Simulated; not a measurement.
**Se: stress in a strained cell**

Se is deformed so: equal xy, yz and zx engineering shear strains of -2 %. What stress and forces result, by LAPW, PAW and all-electron datasets made for the crystal?

Computed with an electronic-structure code (DFT PBEsol, scalar-relativistic, unless a step's input says otherwise).

## 1. The structure to begin with

Symmetry: R-3, No. 148, trigonal system. The conventional cell has a = 11.362 Å, b = 11.362 Å, c = 4.429 Å, α = 90.00°, β = 90.00°, γ = 120.00°. Around Se (site symmetry 1) lie 2 Se at 2.36 Å.

As a file:

```
Se
1.0
     5.68100    3.27993    1.47633
    -5.68100    3.27993    1.47633
     0.00000   -6.55985    1.47633
Se
6
Direct
  0.28066 0.16251 0.91818
  0.91818 0.28066 0.16251
  0.16251 0.91818 0.28066
  0.71934 0.83749 0.08182
  0.08182 0.71934 0.83749
  0.83749 0.08182 0.71934
```

Atoms are numbered in the order of the input: Se1, Se2, Se3, Se4, Se5, Se6.

## 2. The deformed structure

Space group R-3 before, P-1 after.

## 3. All-electron LAPW

input.yaml

```yaml
crystal:
  lattice:
    - [5.6334372939, 3.2083535009, 1.3867207334]
    - [-5.7285624299, 3.3219734981, 1.5003407306]
    - [0.050835236, -6.5746168991, 1.541928536]
  atoms:
    - { symbol: Se, position: [0.28066, 0.16251, 0.91818] }
    - { symbol: Se, position: [0.91818, 0.28066, 0.16251] }
    - { symbol: Se, position: [0.16251, 0.91818, 0.28066] }
    - { symbol: Se, position: [0.71934, 0.83749, 0.08182] }
    - { symbol: Se, position: [0.08182, 0.71934, 0.83749] }
    - { symbol: Se, position: [0.83749, 0.08182, 0.71934] }
kpoints:
  mp_grid: { grid: [6, 6, 6] }
  band_path:
    path:
      - [0.0, 0.0, 0.0]
      - [0.5, -0.5, 0.0]
      - [0.0, 0.0, 0.5]
      - [0.0, 0.0, 0.0]
      - [0.0, -0.5, 0.5]
      - [-0.5, 0.0, 0.0]
      - [0.0, 0.0, 0.0]
      - [0.0, -0.5, 0.0]
      - [-0.5, 0.0, 0.5]
    npoints: 5
scf:
  occupations: { method: fermi_dirac, width: 0.01 }
hamiltonian:
  xc: pbesol
  pseudopotentials: { kind: all_electron, lapw: { basis_error: 0.001 } }
output:
  forces: true
  stress: true
  eigenvalues: true
```

Started as:

```sh
dft run input.yaml --threads 2 --pin off --max-ram 8192MiB --backend cpu --events-out ev --progress --plain --runs-dir out
```

Log, cut to the lines that bear on the results:

```text
LAPW: plane waves up to 9.499 Å⁻¹, error target 1.0e-3 eV per atom; small_component_spin mean_spin; Se in spheres of 1.163 Å, 24 of its electrons in bands, Dirac shells []
[...]
Pseudopotentials: kind: all_electron
Pseudopotential: Se, LAPW, valence charge 24, Koelling and Harmon's equation, gaussian nucleus
Functional definition: PBEsol
[...]
Crystal: 6 atoms, lattice volume = 165.003 Å³
Basis set: ecut = 343.78951428596554 eV, 2373 PW (Γ), FFT grids on a1+a2+a3, −a1, a3, exchange–correlation at level 2
Bands: 87, of which v1, the nominal top of the filled ones, is band 72 counted from 1 (71 counted from 0)
Symmetry: 2 space group operations
Space group: P-1 (ITA 2), of the structure as read, at distance tolerance 5.5e-5 Å
k-points: 112 of 216
[...]
SCF iter   1: F=—  HF=-396484.725397 eV  |F-HF|=—  |Δ(HF+E_count)|=         —  Δρ=2.21e-2  dr2=6.23e-1  ethr=4.34e-4  ⟨swp⟩=2.2  Hψ=60388  notcnv=0
[...]
the basis was enlarged: its passes take 886.0 KiB over the memory plan, 2 of 2 planned eigensolver slots
[...]
SCF iter  10: F=-396484.466540 eV  HF=-396484.466540 eV  |F-HF|=1.29e-8  |Δ(HF+E_count)|=   1.24e-7  Δρ=1.87e-6  dr2=1.26e-8  ethr=8.05e-11  ⟨swp⟩=3.0  Hψ=27975  notcnv=0
[...]
NSCF: frozen V_eff on 41 k-points
SCF converged after 10 iterations
Free energy (F): -396484.466540 eV
[...]
E sigma→0 (E₀):  -396484.466540 eV
Fermi energy:    7.487920 eV
[...]
--- Forces (eV/Å), atoms counted from 1 ---
  atom   1  Se     0.48171006     0.26158118     0.22440212
  atom   2  Se    -0.16861686    -0.01930853     0.08326963
  atom   3  Se     0.37457583    -0.08883300     0.20775029
  atom   4  Se    -0.48171006    -0.26158118    -0.22440212
  atom   5  Se     0.16861686     0.01930853    -0.08326963
  atom   6  Se    -0.37457583     0.08883300    -0.20775029
[...]
--- Stress (GPa, compression-positive) ---
        0.688242       0.716894       0.884551
        0.716894      -0.508825       0.327583
        0.884551       0.327583       0.293358
  P = ⅓ Tr σ = 0.1576 GPa (1.576 kbar)
--- Band table (eV; the first three rows and the last of 112) ---
[...]
```

It took 5.3 min on 2 threads of Arm Neoverse V2, shared host; peak memory 2.1 GiB.

In short: pressure 0.16 GPa; gap 1.04 eV; largest force 0.592 eV/Å.

## 4. PAW on the default files

Changes to input.yaml since step 3:

```diff
@@ -14,14 +14,2 @@
   mp_grid: { grid: [6, 6, 6] }
-  band_path:
-    path:
-      - [0.0, 0.0, 0.0]
-      - [0.5, -0.5, 0.0]
-      - [0.0, 0.0, 0.5]
-      - [0.0, 0.0, 0.0]
-      - [0.0, -0.5, 0.5]
-      - [-0.5, 0.0, 0.0]
-      - [0.0, 0.0, 0.0]
-      - [0.0, -0.5, 0.0]
-      - [-0.5, 0.0, 0.5]
-    npoints: 5
 scf:
@@ -30,3 +18,3 @@
   xc: pbesol
-  pseudopotentials: { kind: all_electron, lapw: { basis_error: 0.001 } }
+  pseudopotentials: { kind: paw }
 output:
@@ -35 +23,2 @@
   eigenvalues: true
+  efg: { contact_densities: true }
```

Started as:

```sh
dft run input.yaml --threads 2 --pin off --max-ram 8192MiB --backend cpu --events-out ev --progress --plain --runs-dir out
```

Log:

```text
Engine: dft
Pseudopotentials: kind: paw
Pseudopotential: Se, paw, valence charge 16, recommended cutoff 420 eV (normal)
[... 1 set-up line as earlier in the session ...]
  exchange = pbesol_x
  correlation = pbesol_c
Crystal: 6 atoms, lattice volume = 165.003 Å³
Basis set: ecut = 420 eV, 3233 PW (Γ), exchange–correlation on 90×96×96 points (8 copies of the dense FFT grid, shifted against one another)
Bands: 58, of which v1, the nominal top of the filled ones, is band 48 counted from 1 (47 counted from 0)
[... 2 set-up lines as earlier in the session ...]
k-points: 112 of 216
Non-local potential: Se, projectors of the file, l = 0: 2, l = 1: 2, l = 2: 3, l = 3: 1
PAW form: soft (Blöchl's): semilocal exchange-correlation on the pseudo side does not see the compensation charge
PAW frozen core: Se, regenerated for the run's functional, and the local potential with it (the file was generated under x = pbe(κ = 0.804, μ = 0.2195149727645171), c = pbe(β = 0.06672455060314922))
PAW one-centre angular grid: Se, 590 points (default); XC on 64 Gauss nodes
Initial density: superposition of atomic densities (neutral atoms: chi_scale 0, normalization atom), corrected by the library's trained network
Initial wavefunctions: pseudopotential atomic-orbital guess
Functional: x = pbesol(κ = 0.804, μ = 0.12345679012345678), c = pbesol(β = 0.046)
SCF iter   1: F=—  HF=-32544.830296 eV  |F-HF|=—  |Δ(HF+E_count)|=         —  Δρ=2.61e-3  dr2=1.09e-2  ethr=1.77e-3  ⟨swp⟩=6.1  Hψ=24021  notcnv=0  defer=4
preconditioner: auto → Resta (q_TF=auto, 2.493 Å⁻¹)  ε∞=3.8  [insulator: Δε(μ)=1.030 eV  Ē_g=10.452 eV  σ=0.010 eV  W_gap=1.00  n_scr=42 (ndim 8)  ℏωp=17.3 eV  f_vac=0.093  D(μ)=0.00/eV (n_scr^D=0)  ε∞_Penn≈3.8]
SCF iter   2: F=—  HF=-32544.828642 eV  |F-HF|=—  |Δ(HF+E_count)|=   1.65e-3  Δρ=1.48e-3  dr2=3.24e-3  ethr=1.14e-5  ⟨swp⟩=3.0  Hψ=13552  notcnv=0  defer=448
SCF iter   3: F=—  HF=-32544.829478 eV  |F-HF|=—  |Δ(HF+E_count)|=   8.36e-4  Δρ=3.49e-4  dr2=2.78e-4  ethr=3.37e-6  ⟨swp⟩=2.0  Hψ=8188  notcnv=0  defer=112
automatic band count: iteration 3 solves 55 bands in place of 58: the levels show a gap, and the empty bands left out lie too high to hold charge; the band table lists the bands solved (type scf.n_extra_bands for more)
SCF iter   4: F=—  HF=-32544.829660 eV  |F-HF|=—  |Δ(HF+E_count)|=   1.82e-4  Δρ=9.67e-5  dr2=2.00e-5  ethr=2.90e-7  ⟨swp⟩=2.0  Hψ=8064  notcnv=0  defer=112
SCF iter   5: F=—  HF=-32544.829649 eV  |F-HF|=—  |Δ(HF+E_count)|=   1.07e-5  Δρ=2.01e-5  dr2=9.90e-7  ethr=2.08e-8  ⟨swp⟩=2.0  Hψ=8064  notcnv=0  defer=112
SCF iter   6: F=—  HF=-32544.829650 eV  |F-HF|=—  |Δ(HF+E_count)|=   1.16e-6  Δρ=1.05e-5  dr2=3.80e-7  ethr=1.04e-10  ⟨swp⟩=9.1  Hψ=29969  notcnv=0
SCF iter   7: F=-32544.829650 eV  HF=-32544.829650 eV  |F-HF|=1.07e-8  |Δ(HF+E_count)|=   5.02e-8  Δρ=3.31e-6  dr2=2.67e-8  ethr=1.04e-10  ⟨swp⟩=3.3  Hψ=26786  notcnv=0
SCF 1 converged in 7 iterations: F = -32544.829650 eV  dr2 = 2.67e-8
SCF converged after 7 iterations
Free energy (F): -32544.829650 eV
Harris-Foulkes:  -32544.829650 eV  (|F-HF|=1.07e-8)
Internal energy: -32544.829650 eV  (E = F + TS)
E sigma→0 (E₀):  -32544.829650 eV
Fermi energy:    6.958831 eV
--- Per-component energies (eV) ---
  E_band       = -2482.175610
  E_kinetic    = 704.091024
  E_local      = -15734.998038  (includes V_loc(G=0)·N_el)
  E_nonlocal   = -3548.245105
  E_hartree    = 7690.859256
  E_xc         = -615.996882
  E_vxc        = -583.114157  (∫ρ·V_xc dr)
  E_paw        = -11211.262774  (= ΣΔE_a)
  E_vpaw       = 1298.378702  (= ΣTr[D̂ρ^β])
  E_aug_tail   = -0.003612  (compensation charges beyond the density's cutoff)
  E_ewald      = -9835.324223
  E_core_change = 6.050703  (= ΣΔE_core)
  E_smearing   = -0.000000  (= −TS)
  E_closure    = -0.000000  (closes the sum)
  Σ components = -32544.829650   (vs F -32544.829650, Δ=0.00e0)
--- Forces (eV/Å), atoms counted from 1 ---
  atom   1  Se     0.48282372     0.26379912     0.22798468
  atom   2  Se    -0.17133082    -0.01936544     0.08687749
  atom   3  Se     0.37581465    -0.09107907     0.21126276
  atom   4  Se    -0.48282372    -0.26379912    -0.22798468
  atom   5  Se     0.17133082     0.01936544    -0.08687749
  atom   6  Se    -0.37581465     0.09107907    -0.21126276
  max |Σ_I F_I| component: 5.55e-17 eV/Å
--- Stress (GPa, compression-positive) ---
        0.688298       0.716373       0.884051
        0.716373      -0.507805       0.327609
        0.884051       0.327609       0.297056
  P = ⅓ Tr σ = 0.1592 GPa (1.592 kbar)
--- PAW observables at the nuclei: V_zz in 10²¹ V/m², potentials from the cell's mean, atoms counted from 1 ---
  atom   1  Se V_zz =   -55.855764   η = 0.2870   by run symmetry: allowed
            electrostatic potential = -4707.271038 V   contact ρ = 262417.572023 e/Å³
  atom   2  Se V_zz =   -57.333249   η = 0.2637   by run symmetry: allowed
            electrostatic potential = -4707.305747 V   contact ρ = 262417.378758 e/Å³
  atom   3  Se V_zz =   -55.452323   η = 0.3041   by run symmetry: allowed
            electrostatic potential = -4707.265627 V   contact ρ = 262417.056678 e/Å³
  atom   4  Se V_zz =   -55.855764   η = 0.2870   by run symmetry: allowed
            electrostatic potential = -4707.271038 V   contact ρ = 262417.572023 e/Å³
  atom   5  Se V_zz =   -57.333249   η = 0.2637   by run symmetry: allowed
            electrostatic potential = -4707.305747 V   contact ρ = 262417.378758 e/Å³
  atom   6  Se V_zz =   -55.452323   η = 0.3041   by run symmetry: allowed
            electrostatic potential = -4707.265627 V   contact ρ = 262417.056678 e/Å³
--- Band table (eV; the first three rows and the last of 112) ---
  k-point 0: bands = ["-41.7368", "-41.7250", "-41.6964", "-41.6891", "-41.6866", "-41.6781", "-41.6686", "-41.6535", "-41.6373", "-41.6351", "-41.6274", "-41.6060", "-41.4877", "-41.4874", "-41.4802", "-41.4798", "-41.4423", "-41.4421", "-41.4376", "-41.4365", "-41.4320", "-41.4312", "-41.4028", "-41.3969", "-41.3942", "-41.3940", "-41.3792", "-41.3753", "-41.3379", "-41.3372", "-9.3821", "-7.7590", "-7.5342", "-5.4757", "-5.3391", "-3.7270", "0.7756", "1.4680", "2.0032", "2.0559", "3.6681", "3.7694", "4.2756", "5.1205", "5.6101", "5.6565", "5.6995", "5.7891", "7.9943", "8.2737", "8.9099", "9.0815", "9.3335", "9.3903", "12.5163"]
  k-point 1: bands = ["-41.7369", "-41.7248", "-41.6963", "-41.6891", "-41.6866", "-41.6781", "-41.6686", "-41.6535", "-41.6373", "-41.6350", "-41.6275", "-41.6059", "-41.4877", "-41.4874", "-41.4803", "-41.4798", "-41.4423", "-41.4421", "-41.4376", "-41.4366", "-41.4320", "-41.4312", "-41.4029", "-41.3969", "-41.3942", "-41.3940", "-41.3793", "-41.3752", "-41.3379", "-41.3373", "-9.3089", "-7.8069", "-7.5393", "-5.3945", "-5.3355", "-3.7654", "0.8865", "1.4034", "1.7684", "1.9138", "3.3221", "3.7537", "3.8602", "5.3630", "5.4357", "5.6568", "5.9676", "6.0457", "7.8551", "8.0622", "8.7203", "9.2057", "9.4512", "9.7110", "12.4105"]
  k-point 2: bands = ["-41.7372", "-41.7246", "-41.6962", "-41.6891", "-41.6866", "-41.6781", "-41.6687", "-41.6535", "-41.6374", "-41.6350", "-41.6278", "-41.6057", "-41.4877", "-41.4874", "-41.4803", "-41.4798", "-41.4424", "-41.4420", "-41.4376", "-41.4366", "-41.4320", "-41.4311", "-41.4029", "-41.3968", "-41.3941", "-41.3940", "-41.3795", "-41.3749", "-41.3378", "-41.3374", "-9.1426", "-7.9143", "-7.5511", "-5.3354", "-5.2179", "-3.8765", "0.9641", "1.2323", "1.7387", "1.8958", "2.5675", "3.4438", "3.5796", "4.9963", "5.4512", "5.6014", "6.0340", "6.1362", "7.9925", "8.1800", "8.5873", "9.3538", "9.6279", "9.9050", "12.7821"]
  k-point 111: bands = ["-41.7369", "-41.7247", "-41.6962", "-41.6892", "-41.6866", "-41.6781", "-41.6686", "-41.6535", "-41.6373", "-41.6350", "-41.6274", "-41.6062", "-41.4876", "-41.4875", "-41.4803", "-41.4798", "-41.4423", "-41.4420", "-41.4377", "-41.4365", "-41.4319", "-41.4313", "-41.4033", "-41.3965", "-41.3941", "-41.3940", "-41.3792", "-41.3751", "-41.3378", "-41.3376", "-8.8829", "-7.9677", "-7.7930", "-5.5250", "-5.4044", "-3.1856", "1.0681", "1.4275", "1.5096", "2.3604", "2.8036", "2.8551", "3.0544", "4.8735", "4.8821", "5.0634", "5.1685", "6.4448", "7.7452", "7.8740", "8.2622", "9.9247", "10.5323", "10.7752", "13.1639"]
```

Wall time 27 s (2 threads of Arm Neoverse V2, shared host); peak memory 0.94 GiB.

Read from it: pressure 0.16 GPa; gap on the k mesh 1.03 eV; largest force 0.596 eV/Å; Vzz Se1 -55.9 (η = 0.29), Se2 -57.3 (η = 0.26), Se3 -55.5 (η = 0.30) (10²¹ V/m²).

(Part 1 of 2 ends here.)
